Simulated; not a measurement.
Geometry optimisation, DFT PBE-D3(BJ), scalar-relativistic, plane waves, PAW.

Input:

```yaml
crystal:
  lattice:
    - [5.451856, 0.0, 0.0]
    - [2.725928, 4.721445, 0.0]
    - [0.0, 0.0, 16.564277]
  atoms:
    - { symbol: Cd, position: [0.0, 0.0, 0.06037088] }
    - { symbol: Co, position: [0.49999991, 0.50000004, 0.06037088], spin: 1.8 }
    - { symbol: Co, position: [0.49999995, 0.0, 0.06037088], spin: 1.8 }
    - { symbol: Co, position: [-4.0e-08, 0.50000004, 0.06037088], spin: 1.8 }
    - { symbol: "N", position: [0.33333328, 0.33333336, 0.12755494] }
    - { symbol: Cd, position: [0.66666655, 0.66666672, 0.194739] }
    - { symbol: Co, position: [0.16666664, 0.16666668, 0.194739], spin: 1.8 }
    - { symbol: Co, position: [0.1666666, 0.66666672, 0.194739], spin: 1.8 }
    - { symbol: Co, position: [0.66666659, 0.16666668, 0.194739], spin: 1.8 }
    - { symbol: "N", position: [0.0, 0.0, 0.26192306] }
    - { symbol: Cd, position: [0.33333328, 0.33333336, 0.32910711] }
    - { symbol: Co, position: [0.83333319, 0.8333334, 0.32910711], spin: 1.8 }
    - { symbol: Co, position: [0.83333323, 0.33333336, 0.32910711], spin: 1.8 }
    - { symbol: Co, position: [0.33333323, 0.8333334, 0.32910711], spin: 1.8 }
    - { symbol: "N", position: [0.66666655, 0.66666672, 0.39629117] }
    - { symbol: "N", position: [0.58333325, 0.33333336, 0.43372112] }
    - { symbol: H, position: [1.16666655, 0.16666668, 0.38119845] }
    - { symbol: H, position: [0.61057136, 0.48986014, 0.46873623] }
    - { symbol: H, position: [0.39924619, 0.3614238, 0.46873623] }
magnetization:
  spin_polarized: true
basis:
  ecutwfc: 420.0
kpoints:
  mp_grid: { grid: [2, 2, 1] }
hamiltonian:
  xc: pbe
  dispersion: d3bj
scf:
  occupations: { method: gaussian, width: 0.02 }
  lower_state_search: "off"
relax:
  f_tol: 0.03
  max_steps: 60
  adjacent_minimum: "off"
  constraints: [{ sites: [0, 1, 2, 3, 4] }]
```

Launched with:

```bash
$ dft run input.yaml --threads 4 --pin off --max-ram 10240MiB --backend cpu --events-out ev --progress --plain --runs-dir out
```

Problem. Where does it end, and by what steps?

Solution. The run converged. No Hubbard correction was used and the magnetic state wasn't searched. Limits of this set-up: coarse k mesh, thin slab, slab without dipole correction. After 16 steps the energy has fallen by 3.163 eV; H19 moved furthest, 1.84 Å.

| step | energy less start (eV) | largest force component (eV/Å) | accepted |
| --- | --- | --- | --- |
| 0 | 0.0000 | 3.476 | yes |
| 1 | -1.1428 | 2.686 | yes |
| 2 | -1.8593 | 0.888 | yes |
| 3 | -2.0884 | 0.976 | yes |
| 4 | -2.3259 | 0.970 | yes |
| 5 | -2.5568 | 1.338 | yes |
| 6 | -2.7776 | 1.325 | yes |
| 7 | -2.9422 | 1.029 | yes |
| 8 | -3.0454 | 0.662 | yes |
| 9 | -3.1160 | 0.355 | yes |
| 10 | -3.1240 | 0.398 | yes |
| 11 | -3.1298 | 0.306 | yes |
| 12 | -3.1215 | 0.332 | no |
| 13 | -3.1574 | 0.134 | yes |
| 14 | -3.1593 | 0.124 | yes |
| 15 | -3.1622 | 0.036 | yes |
| 16 | -3.1626 | 0.018 | yes |

```xyz
19
Lattice="5.4519 0.0000 0.0000 2.7259 4.7214 0.0000 0.0000 0.0000 16.5643" Properties=species:S:1:pos:R:3
Cd 0.000 0.000 1.000
Co 4.089 2.361 1.000
Co 2.726 0.000 1.000
Co 1.363 2.361 1.000
N 2.726 1.574 2.113
Cd 5.430 3.141 3.136
Co 1.397 0.865 3.296
Co 2.726 3.112 3.221
Co 4.065 0.808 3.226
N 0.004 0.029 4.224
Cd 2.741 1.558 5.662
Co 6.876 3.806 5.226
Co 5.496 1.436 5.649
Co 4.079 3.947 5.312
N 5.478 3.197 6.036
N 4.288 1.191 7.211
H 6.461 0.375 6.446
H 4.470 1.950 7.869
H 4.346 0.299 7.704
```

The run took 68 s on 4 threads of AMD EPYC 9R45 96-Core Processor (Zen 5) (shared host), peak memory 1.6 GiB.
